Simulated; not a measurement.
# GaAsH2 (triplet): PBE, r2SCAN, PBE0, B3LYP, wB97M-V over vertical spin and charge gaps, cc-pVTZ

Aim: run GaAsH2 (triplet) with these functionals over vertical spin and charge gaps, and hold them against the top wave-function level at the same points.

Program: an electronic-structure code, Gaussian basis. Level of theory: cc-pVTZ, all electrons in the functionals. These are calculated values, not measurements.

Plan: PBE, r2SCAN, PBE0, B3LYP, wB97M-V, at charge 0, triplet; charge 0, singlet; charge 0, quintet; charge 1, doublet; charge 1, quartet.

14 further runs of the same task are left out: 8 for a known fault of the program, 6 set aside as unsound or not needed.

### Step 1. The geometry

The geometry is a PBE0/def2-TZVP stationary point (not a proven minimum). No spin-orbit coupling is included. The filled d shell of Ga, As may be among the frozen orbitals whatever the setting's name suggests; the logs give the count.

4 atoms, charge 0, spin multiplicity 3.

Atoms are counted from 1 here; the program's logs count them from 0.

Bond lengths: Ga1–As2 2.421 Å, Ga1–H3 1.572 Å, Ga1–H4 1.572 Å. Angles: As2–Ga1–H3 119.9°, As2–Ga1–H4 119.9°, H3–Ga1–H4 120.3°.

No dispersion term is added; wB97M-V holds VV10 nonlocal correlation. B3LYP takes the VWN-RPA correlation.

The geometry shown and the zero of energy belong to the point charge 0, triplet. The yardstick, UCCSDT(Q), and other wave-function levels (R restricted, U unrestricted, valence and pair active spaces) come from earlier runs.

### Step 2. PBE, charge 0, triplet

File in.yaml:

```yaml
crystal:
  periodic: [false, false, false]
  atoms:
    - {symbol: Ga, position_ang: [0.000000, 0.000000, 1.226035]}
    - {symbol: As, position_ang: [0.000000, 0.000000, -1.195022]}
    - {symbol: H, position_ang: [0.000000, 1.363635, 2.009104]}
    - {symbol: H, position_ang: [0.000000, -1.363635, 2.009104]}
basis:
  gaussian: {orbitals: cc-pVTZ}
magnetization: {spin_polarized: true, initial_magnetization: 2}
hamiltonian: {xc: {name: PBE}}
output: {orbitals: {seedname: orbitals}}
```

On the command line:

```
dft run in.yaml --threads 2 --pin off --events-out ev --progress --plain --max-ram 24576MiB --backend cuda --devices 0, --max-vram 18GiB
```

Standard output (excerpt; [...] marks lines left out):

```text
Functional definition: PBE
  name "PBE"
  cite "Perdew, Burke & Ernzerhof, Phys. Rev. Lett. 77, 3865 (1996) doi:10.1103/PhysRevLett.77.3865"
  parent pbe
[...]
854 factors; their error is unknown
[...]
mean field -113235.42421099 eV, -4161.3250860267 hartree, gradient 1.0e-5 eV, S^2 2.004095; 0 other end points of the search recorded, 0 dependent functions left out
reference -113235.42425053 eV, -4161.3250874796 hartree; 34, 32 occupied and 80, 82 virtual orbitals, 854 factors
Total energy: -113235.42425053 eV, -4161.3250874796 hartree
```

Wall time 5.5 s (1 × H100 (card shared with other runs) with 2 threads of AMD EPYC 7R13, shared host); peak host memory 0.77 GiB.

From the report: ⟨S²⟩ of the determinant 2.004 (pure triplet: 2.00).

### Step 3. PBE, charge 0, singlet

in.yaml: that of step 2 with these lines changed.

```diff
@@ -9,3 +9,3 @@
   gaussian: {orbitals: cc-pVTZ}
-magnetization: {spin_polarized: true, initial_magnetization: 2}
+magnetization: {spin_polarized: true, initial_magnetization: 0}
 hamiltonian: {xc: {name: PBE}}
```

On the command line:

```
dft run in.yaml --threads 1 --pin off --events-out ev --progress --plain --max-ram 4096MiB --backend cpu
```

Standard output (excerpt; [...] marks lines left out):

```text
Functional definition: PBE
  name "PBE"
  cite "Perdew, Burke & Ernzerhof, Phys. Rev. Lett. 77, 3865 (1996) doi:10.1103/PhysRevLett.77.3865"
  parent pbe
[...]
854 factors; their error is unknown
[...]
mean field -113235.18745345 eV, -4161.3163853474 hartree, gradient 2.1e-6 eV, S^2 0.932437; 13 other end points of the search recorded, 0 dependent functions left out
reference -113235.18749127 eV, -4161.3163867373 hartree; 33, 33 occupied and 81, 81 virtual orbitals, 854 factors
Total energy: -113235.18749127 eV, -4161.3163867373 hartree
```

It took 29 s on 1 thread of AMD EPYC 7R13, shared host; peak memory 0.28 GiB.

From the report: ⟨S²⟩ of the determinant 0.932 (pure singlet: 0.00). The determinant is far from a pure spin state, so its energy mixes those of several spin states (harmless only where they are near-degenerate, as at dissociation).

From charge 0, triplet: +22.8 kJ/mol.

### Step 4. PBE, charge 0, quintet

in.yaml: that of step 3 with these lines changed.

```diff
@@ -9,3 +9,3 @@
   gaussian: {orbitals: cc-pVTZ}
-magnetization: {spin_polarized: true, initial_magnetization: 0}
+magnetization: {spin_polarized: true, initial_magnetization: 4}
 hamiltonian: {xc: {name: PBE}}
```

On the command line:

```
dft run in.yaml --threads 2 --pin off --events-out ev --progress --plain --max-ram 24576MiB --backend cuda --devices 0, --max-vram 18GiB
```

Standard output (excerpt; [...] marks lines left out):

```text
Functional definition: PBE
  name "PBE"
  cite "Perdew, Burke & Ernzerhof, Phys. Rev. Lett. 77, 3865 (1996) doi:10.1103/PhysRevLett.77.3865"
  parent pbe
[...]
854 factors; their error is unknown
[...]
mean field -113231.83579987 eV, -4161.1932143503 hartree, gradient 4.6e-5 eV, S^2 6.002283; 10 other end points of the search recorded, 0 dependent functions left out
reference -113231.83584254 eV, -4161.1932159184 hartree; 35, 31 occupied and 79, 83 virtual orbitals, 854 factors
Total energy: -113231.83584254 eV, -4161.1932159184 hartree
```

Run time: 6.5 s. Hardware: 1 × H100 (card shared with other runs) with 2 threads of AMD EPYC 7R13, shared host; peak host memory 0.78 GiB.

From the report: ⟨S²⟩ of the determinant 6.002 (pure quintet: 6.00).

From charge 0, triplet: +346.2 kJ/mol.

### Step 5. PBE, charge 1, doublet

in.yaml: that of step 4 with these lines changed.

```diff
@@ -9,3 +9,4 @@
   gaussian: {orbitals: cc-pVTZ}
-magnetization: {spin_polarized: true, initial_magnetization: 4}
+total_charge: 1
+magnetization: {spin_polarized: true, initial_magnetization: 1}
 hamiltonian: {xc: {name: PBE}}
```

Same command.

Standard output (excerpt; [...] marks lines left out):

```text
Functional definition: PBE
  name "PBE"
  cite "Perdew, Burke & Ernzerhof, Phys. Rev. Lett. 77, 3865 (1996) doi:10.1103/PhysRevLett.77.3865"
  parent pbe
[...]
854 factors; their error is unknown
[...]
mean field -113226.63207492 eV, -4161.0019809855 hartree, gradient 7.3e-6 eV, S^2 0.776358; 17 other end points of the search recorded, 0 dependent functions left out
reference -113226.63211443 eV, -4161.0019824376 hartree; 33, 32 occupied and 81, 82 virtual orbitals, 854 factors
Total energy: -113226.63211443 eV, -4161.0019824376 hartree
```

Run time: 29 s. Hardware: 1 × H100 (card shared with other runs) with 2 threads of AMD EPYC 7R13, shared host; peak host memory 0.79 GiB.

From the report: ⟨S²⟩ of the determinant 0.776 (pure doublet: 0.75).

From charge 0, triplet: +848.3 kJ/mol.

### Step 6. PBE, charge 1, quartet

in.yaml: that of step 5 with these lines changed.

```diff
@@ -10,3 +10,3 @@
 total_charge: 1
-magnetization: {spin_polarized: true, initial_magnetization: 1}
+magnetization: {spin_polarized: true, initial_magnetization: 3}
 hamiltonian: {xc: {name: PBE}}
```

Launched as before.

Standard output (excerpt; [...] marks lines left out):

```text
Functional definition: PBE
  name "PBE"
  cite "Perdew, Burke & Ernzerhof, Phys. Rev. Lett. 77, 3865 (1996) doi:10.1103/PhysRevLett.77.3865"
  parent pbe
[...]
854 factors; their error is unknown
[...]
mean field -113226.35579986 eV, -4160.9918280644 hartree, gradient 1.8e-5 eV, S^2 3.752017; 3 other end points of the search recorded, 0 dependent functions left out
reference -113226.35584150 eV, -4160.9918295948 hartree; 34, 31 occupied and 80, 83 virtual orbitals, 854 factors
Total energy: -113226.35584150 eV, -4160.9918295948 hartree
```

Wall time 8 s (1 × H100 (card shared with other runs) with 2 threads of AMD EPYC 7R13, shared host); peak host memory 0.77 GiB.

From the report: ⟨S²⟩ of the determinant 3.752 (pure quartet: 3.75).

From charge 0, triplet: +875.0 kJ/mol.

### Step 7. r2SCAN, charge 0, triplet

in.yaml: that of step 6 with these lines changed.

```diff
@@ -9,5 +9,4 @@
   gaussian: {orbitals: cc-pVTZ}
-total_charge: 1
-magnetization: {spin_polarized: true, initial_magnetization: 3}
-hamiltonian: {xc: {name: PBE}}
-output: {orbitals: {seedname: orbitals}}
+magnetization: {spin_polarized: true, initial_magnetization: 2}
+hamiltonian: {xc: {name: r2SCAN}}
+output: {forces: true}
```

The command is unchanged.

Standard output:

```text
Functional definition: r2SCAN
  name "r2SCAN"
  cite "Furness, Kaplan, Ning, Perdew & Sun, J. Phys. Chem. Lett. 11, 8208 (2020) doi:10.1021/acs.jpclett.0c02405"
  cite "Furness, Kaplan, Ning, Perdew & Sun, J. Phys. Chem. Lett. 11, 9248 (2020) doi:10.1021/acs.jpclett.0c03077"
  parent r2scan
  parameter k0 = 0.174
  parameter k1 = 0.065
  parameter a1 = 4.9479
  exchange = r2scan_x(k0 = k0, k1 = k1, a1 = a1)
  correlation = r2scan_c
854 factors; their error is unknown
mean field evaluation 1: about -113251.2188 eV, gradient 1.6e1 eV
mean field evaluation 2: about -113251.4816 eV, gradient 1.6e1 eV
mean field evaluation 4: about -113252.1641 eV, gradient 3.8e-1 eV
mean field evaluation 8: about -113252.1619 eV, gradient 1.0e-2 eV
mean field evaluation 16: about -113252.1480 eV, gradient 5.4e-5 eV
mean field -113252.14804718 eV, -4161.9396756707 hartree, gradient 5.4e-5 eV, S^2 2.007817; 0 other end points of the search recorded, 0 dependent functions left out
the calculation of the forces begins
reference -113252.14806213 eV, -4161.9396762202 hartree; 34, 32 occupied and 80, 82 virtual orbitals, 854 factors
Total energy: -113252.14806213 eV, -4161.9396762202 hartree
Atom 0 at     0.000000     0.000000     1.226035 Å, force    -0.000000    -0.000000     0.043192 eV/Å
Atom 1 at     0.000000     0.000000    -1.195022 Å, force     0.000000    -0.000000     0.070820 eV/Å
Atom 2 at     0.000000     1.363635     2.009104 Å, force     0.000000    -0.106287    -0.057006 eV/Å
Atom 3 at     0.000000    -1.363635     2.009104 Å, force    -0.000000     0.106287    -0.057006 eV/Å
Dipole moment:    -0.000000    -0.000000     0.069000 e Å
```

Run time: 8 s. Hardware: 1 × H100 (card shared with other runs) with 2 threads of AMD EPYC 7R13, shared host; peak host memory 0.8 GiB.

From the report: ⟨S²⟩ of the determinant 2.008 (pure triplet: 2.00).

### Step 8. r2SCAN, charge 0, singlet

in.yaml: that of step 7 with these lines changed.

```diff
@@ -9,3 +9,3 @@
   gaussian: {orbitals: cc-pVTZ}
-magnetization: {spin_polarized: true, initial_magnetization: 2}
+magnetization: {spin_polarized: true, initial_magnetization: 0}
 hamiltonian: {xc: {name: r2SCAN}}
```

On the command line:

```
dft run in.yaml --threads 1 --pin off --events-out ev --progress --plain --max-ram 4096MiB --backend cpu
```

Standard output:

```text
Functional definition: r2SCAN
  name "r2SCAN"
  cite "Furness, Kaplan, Ning, Perdew & Sun, J. Phys. Chem. Lett. 11, 8208 (2020) doi:10.1021/acs.jpclett.0c02405"
  cite "Furness, Kaplan, Ning, Perdew & Sun, J. Phys. Chem. Lett. 11, 9248 (2020) doi:10.1021/acs.jpclett.0c03077"
  parent r2scan
  parameter k0 = 0.174
  parameter k1 = 0.065
  parameter a1 = 4.9479
  exchange = r2scan_x(k0 = k0, k1 = k1, a1 = a1)
  correlation = r2scan_c
854 factors; their error is unknown
mean field evaluation 1: about -113250.2845 eV, gradient 1.6e1 eV
mean field evaluation 2: about -113249.4305 eV, gradient 1.8e1 eV
mean field evaluation 4: about -113251.2014 eV, gradient 1.8e0 eV
mean field evaluation 8: about -113251.2101 eV, gradient 1.2e-2 eV
mean field evaluation 16: about -113251.1962 eV, gradient 9.3e-5 eV
mean field evaluation 32: about -113250.2845 eV, gradient 1.6e1 eV
mean field evaluation 64: about -113249.8708 eV, gradient 2.6e-4 eV
mean field evaluation 96: about -113251.2204 eV, gradient 5.3e-1 eV
mean field evaluation 128: about -113249.9370 eV, gradient 6.7e-1 eV
mean field -113251.91553363 eV, -4161.9311309556 hartree, gradient 7.3e-6 eV, S^2 0.970329; 13 other end points of the search recorded, 0 dependent functions left out
the calculation of the forces begins
reference -113251.91554836 eV, -4161.9311314969 hartree; 33, 33 occupied and 81, 81 virtual orbitals, 854 factors
Total energy: -113251.91554836 eV, -4161.9311314969 hartree
Atom 0 at     0.000000     0.000000     1.226035 Å, force    -0.000000    -0.000000    -0.146959 eV/Å
Atom 1 at     0.000000     0.000000    -1.195022 Å, force     0.000000    -0.000000     0.299073 eV/Å
Atom 2 at     0.000000     1.363635     2.009104 Å, force    -0.000000    -0.106055    -0.076057 eV/Å
Atom 3 at     0.000000    -1.363635     2.009104 Å, force     0.000000     0.106055    -0.076057 eV/Å
Dipole moment:    -0.000000    -0.000000     0.057465 e Å
```

It took 72 s on 1 thread of AMD EPYC 7R13, shared host; peak memory 0.33 GiB.

From the report: ⟨S²⟩ of the determinant 0.970 (pure singlet: 0.00). The determinant is far from a pure spin state, so its energy mixes those of several spin states (harmless only where they are near-degenerate, as at dissociation).

From charge 0, triplet: +22.4 kJ/mol.

### Step 9. r2SCAN, charge 0, quintet

in.yaml: that of step 8 with these lines changed.

```diff
@@ -9,4 +9,3 @@
   gaussian: {orbitals: cc-pVTZ}
-magnetization: {spin_polarized: true, initial_magnetization: 0}
+magnetization: {spin_polarized: true, initial_magnetization: 4}
 hamiltonian: {xc: {name: r2SCAN}}
-output: {forces: true}
```

On the command line:

```
dft run in.yaml --threads 2 --pin off --events-out ev --progress --plain --max-ram 24576MiB --backend cuda --devices 0, --max-vram 18GiB
```

Standard output (excerpt; [...] marks lines left out):

```text
Functional definition: r2SCAN
  name "r2SCAN"
  cite "Furness, Kaplan, Ning, Perdew & Sun, J. Phys. Chem. Lett. 11, 8208 (2020) doi:10.1021/acs.jpclett.0c02405"
  cite "Furness, Kaplan, Ning, Perdew & Sun, J. Phys. Chem. Lett. 11, 9248 (2020) doi:10.1021/acs.jpclett.0c03077"
  parent r2scan
[...]
854 factors; their error is unknown
[...]
mean field -113248.52752687 eV, -4161.8066240035 hartree, gradient 5.2e-5 eV, S^2 6.005073; 7 other end points of the search recorded, 0 dependent functions left out
reference -113248.52754315 eV, -4161.8066246019 hartree; 35, 31 occupied and 79, 83 virtual orbitals, 854 factors
Total energy: -113248.52754315 eV, -4161.8066246019 hartree
```

Run time: 7.5 s. Hardware: 1 × H100 (card shared with other runs) with 2 threads of AMD EPYC 7R13, shared host; peak host memory 0.8 GiB.

From the report: ⟨S²⟩ of the determinant 6.005 (pure quintet: 6.00).

From charge 0, triplet: +349.3 kJ/mol.

### Step 10. r2SCAN, charge 1, doublet

in.yaml: that of step 9 with these lines changed.

```diff
@@ -9,3 +9,5 @@
   gaussian: {orbitals: cc-pVTZ}
-magnetization: {spin_polarized: true, initial_magnetization: 4}
+total_charge: 1
+magnetization: {spin_polarized: true, initial_magnetization: 1}
 hamiltonian: {xc: {name: r2SCAN}}
+output: {forces: true}
```

Same command.

Standard output:

```text
Functional definition: r2SCAN
  name "r2SCAN"
  cite "Furness, Kaplan, Ning, Perdew & Sun, J. Phys. Chem. Lett. 11, 8208 (2020) doi:10.1021/acs.jpclett.0c02405"
  cite "Furness, Kaplan, Ning, Perdew & Sun, J. Phys. Chem. Lett. 11, 9248 (2020) doi:10.1021/acs.jpclett.0c03077"
  parent r2scan
  parameter k0 = 0.174
  parameter k1 = 0.065
  parameter a1 = 4.9479
  exchange = r2scan_x(k0 = k0, k1 = k1, a1 = a1)
  correlation = r2scan_c
854 factors; their error is unknown
mean field evaluation 1: about -113241.8156 eV, gradient 1.3e1 eV
mean field evaluation 2: about -113223.9401 eV, gradient 3.6e1 eV
mean field evaluation 4: about -113243.0500 eV, gradient 2.5e0 eV
mean field evaluation 8: about -113243.0956 eV, gradient 1.2e-1 eV
mean field evaluation 16: about -113243.0822 eV, gradient 1.0e-3 eV
mean field evaluation 32: about -113241.8156 eV, gradient 1.3e1 eV
mean field evaluation 64: about -113242.2164 eV, gradient 4.9e0 eV
mean field evaluation 96: about -113242.5376 eV, gradient 7.3e-1 eV
mean field evaluation 128: about -113242.1503 eV, gradient 6.3e0 eV
mean field -113243.13360393 eV, -4161.6084009917 hartree, gradient 2.0e-5 eV, S^2 1.158876; 19 other end points of the search recorded, 0 dependent functions left out
the calculation of the forces begins
reference -113243.13361966 eV, -4161.6084015698 hartree; 33, 32 occupied and 81, 82 virtual orbitals, 854 factors
WARN: the results are in doubt because the forces break the atoms' symmetry
Total energy: -113243.13361966 eV, -4161.6084015698 hartree
Atom 0 at     0.000000     0.000000     1.226035 Å, force    -0.000000    -0.134714     0.841680 eV/Å
Atom 1 at     0.000000     0.000000    -1.195022 Å, force     0.000000     0.026565    -0.118446 eV/Å
Atom 2 at     0.000000     1.363635     2.009104 Å, force     0.000000     0.011188    -0.354147 eV/Å
Atom 3 at     0.000000    -1.363635     2.009104 Å, force     0.000000     0.096961    -0.369087 eV/Å
Dipole moment:     0.000000     0.015654    -0.094958 e Å
In doubt: the forces break the atoms' symmetry
```

Run time: 33 s. Hardware: 1 × H100 (card shared with other runs) with 2 threads of AMD EPYC 7R13, shared host; peak host memory 0.82 GiB.

From the report: ⟨S²⟩ of the determinant 1.159 (pure doublet: 0.75). The program marks this result as in doubt; its last lines say why.

From charge 0, triplet: +869.8 kJ/mol.

### Step 11. r2SCAN, charge 1, quartet

in.yaml: that of step 10 with these lines changed.

```diff
@@ -10,3 +10,3 @@
 total_charge: 1
-magnetization: {spin_polarized: true, initial_magnetization: 1}
+magnetization: {spin_polarized: true, initial_magnetization: 3}
 hamiltonian: {xc: {name: r2SCAN}}
```

Same command.

Standard output:

```text
Functional definition: r2SCAN
  name "r2SCAN"
  cite "Furness, Kaplan, Ning, Perdew & Sun, J. Phys. Chem. Lett. 11, 8208 (2020) doi:10.1021/acs.jpclett.0c02405"
  cite "Furness, Kaplan, Ning, Perdew & Sun, J. Phys. Chem. Lett. 11, 9248 (2020) doi:10.1021/acs.jpclett.0c03077"
  parent r2scan
  parameter k0 = 0.174
  parameter k1 = 0.065
  parameter a1 = 4.9479
  exchange = r2scan_x(k0 = k0, k1 = k1, a1 = a1)
  correlation = r2scan_c
854 factors; their error is unknown
mean field evaluation 1: about -113242.1733 eV, gradient 1.3e1 eV
mean field evaluation 2: about -113242.3763 eV, gradient 1.2e1 eV
mean field evaluation 4: about -113242.9848 eV, gradient 8.7e-1 eV
mean field evaluation 8: about -113242.9698 eV, gradient 1.1e-1 eV
mean field evaluation 16: about -113242.9699 eV, gradient 2.8e-5 eV
mean field -113242.96985322 eV, -4161.6023832638 hartree, gradient 2.8e-5 eV, S^2 3.754305; 3 other end points of the search recorded, 0 dependent functions left out
the calculation of the forces begins
reference -113242.96986947 eV, -4161.6023838610 hartree; 34, 31 occupied and 80, 83 virtual orbitals, 854 factors
Total energy: -113242.96986947 eV, -4161.6023838610 hartree
Atom 0 at     0.000000     0.000000     1.226035 Å, force    -0.000000    -0.000000     2.351280 eV/Å
Atom 1 at     0.000000     0.000000    -1.195022 Å, force    -0.000000     0.000000    -0.880945 eV/Å
Atom 2 at     0.000000     1.363635     2.009104 Å, force     0.000000     0.164683    -0.735167 eV/Å
Atom 3 at     0.000000    -1.363635     2.009104 Å, force     0.000000    -0.164683    -0.735167 eV/Å
Dipole moment:     0.000000    -0.000000    -0.019269 e Å
```

It took 8 s on 1 × H100 (card shared with other runs) with 2 threads of AMD EPYC 7R13, shared host; peak host memory 0.81 GiB.

From the report: ⟨S²⟩ of the determinant 3.754 (pure quartet: 3.75).

From charge 0, triplet: +885.6 kJ/mol.

### Step 12. PBE0, charge 0, triplet

in.yaml: that of step 11 with these lines changed.

```diff
@@ -9,5 +9,4 @@
   gaussian: {orbitals: cc-pVTZ}
-total_charge: 1
-magnetization: {spin_polarized: true, initial_magnetization: 3}
-hamiltonian: {xc: {name: r2SCAN}}
-output: {forces: true}
+magnetization: {spin_polarized: true, initial_magnetization: 2}
+hamiltonian: {xc: {name: PBE0}}
+output: {forces: true, orbitals: {seedname: orbitals}}
```

Same command.

Standard output:

```text
Functional definition: PBE0
  name "PBE0"
  cite "Adamo & Barone, J. Chem. Phys. 110, 6158 (1999) doi:10.1063/1.478522"
  cite "Perdew, Burke & Ernzerhof, Phys. Rev. Lett. 77, 3865 (1996) doi:10.1103/PhysRevLett.77.3865"
  parent pbe
  parameter a = 0.25
  parameter kappa = 0.804
  parameter beta = 0.06672455060314922
  exchange = (1 - a)*pbe_x(kappa = kappa, mu = beta*pi^2/3) + a*exact_x
  correlation = pbe_c(beta = beta)
723 factors; integrals over basis functions are off by at most 1.4e-3 eV
mean field evaluation 1: about -113237.8158 eV, gradient 1.3e1 eV
mean field evaluation 2: about -113238.1428 eV, gradient 1.0e1 eV
mean field evaluation 4: about -113238.4097 eV, gradient 3.1e-1 eV
mean field evaluation 8: about -113238.4229 eV, gradient 8.5e-3 eV
mean field evaluation 16: about -113238.4229 eV, gradient 4.8e-5 eV
mean field -113238.42287398 eV, -4161.4352848590 hartree, gradient 4.8e-5 eV, S^2 2.005524; 1 other end points of the search recorded, 0 dependent functions left out
the calculation of the forces begins
reference -113238.42290373 eV, -4161.4352859522 hartree; 34, 32 occupied and 80, 82 virtual orbitals, 723 factors
Total energy: -113238.42290373 eV, -4161.4352859522 hartree
Atom 0 at     0.000000     0.000000     1.226035 Å, force     0.000000    -0.000000     0.058581 eV/Å
Atom 1 at     0.000000     0.000000    -1.195022 Å, force    -0.000000     0.000000    -0.025773 eV/Å
Atom 2 at     0.000000     1.363635     2.009104 Å, force    -0.000000    -0.017757    -0.016404 eV/Å
Atom 3 at     0.000000    -1.363635     2.009104 Å, force    -0.000000     0.017757    -0.016404 eV/Å
Dipole moment:    -0.000000    -0.000000     0.066833 e Å
```

Run time: 7 s. Hardware: 1 × H100 (card shared with other runs) with 2 threads of AMD EPYC 7R13, shared host; peak host memory 0.78 GiB.

From the report: ⟨S²⟩ of the determinant 2.006 (pure triplet: 2.00).

[end of part 1 of 3]
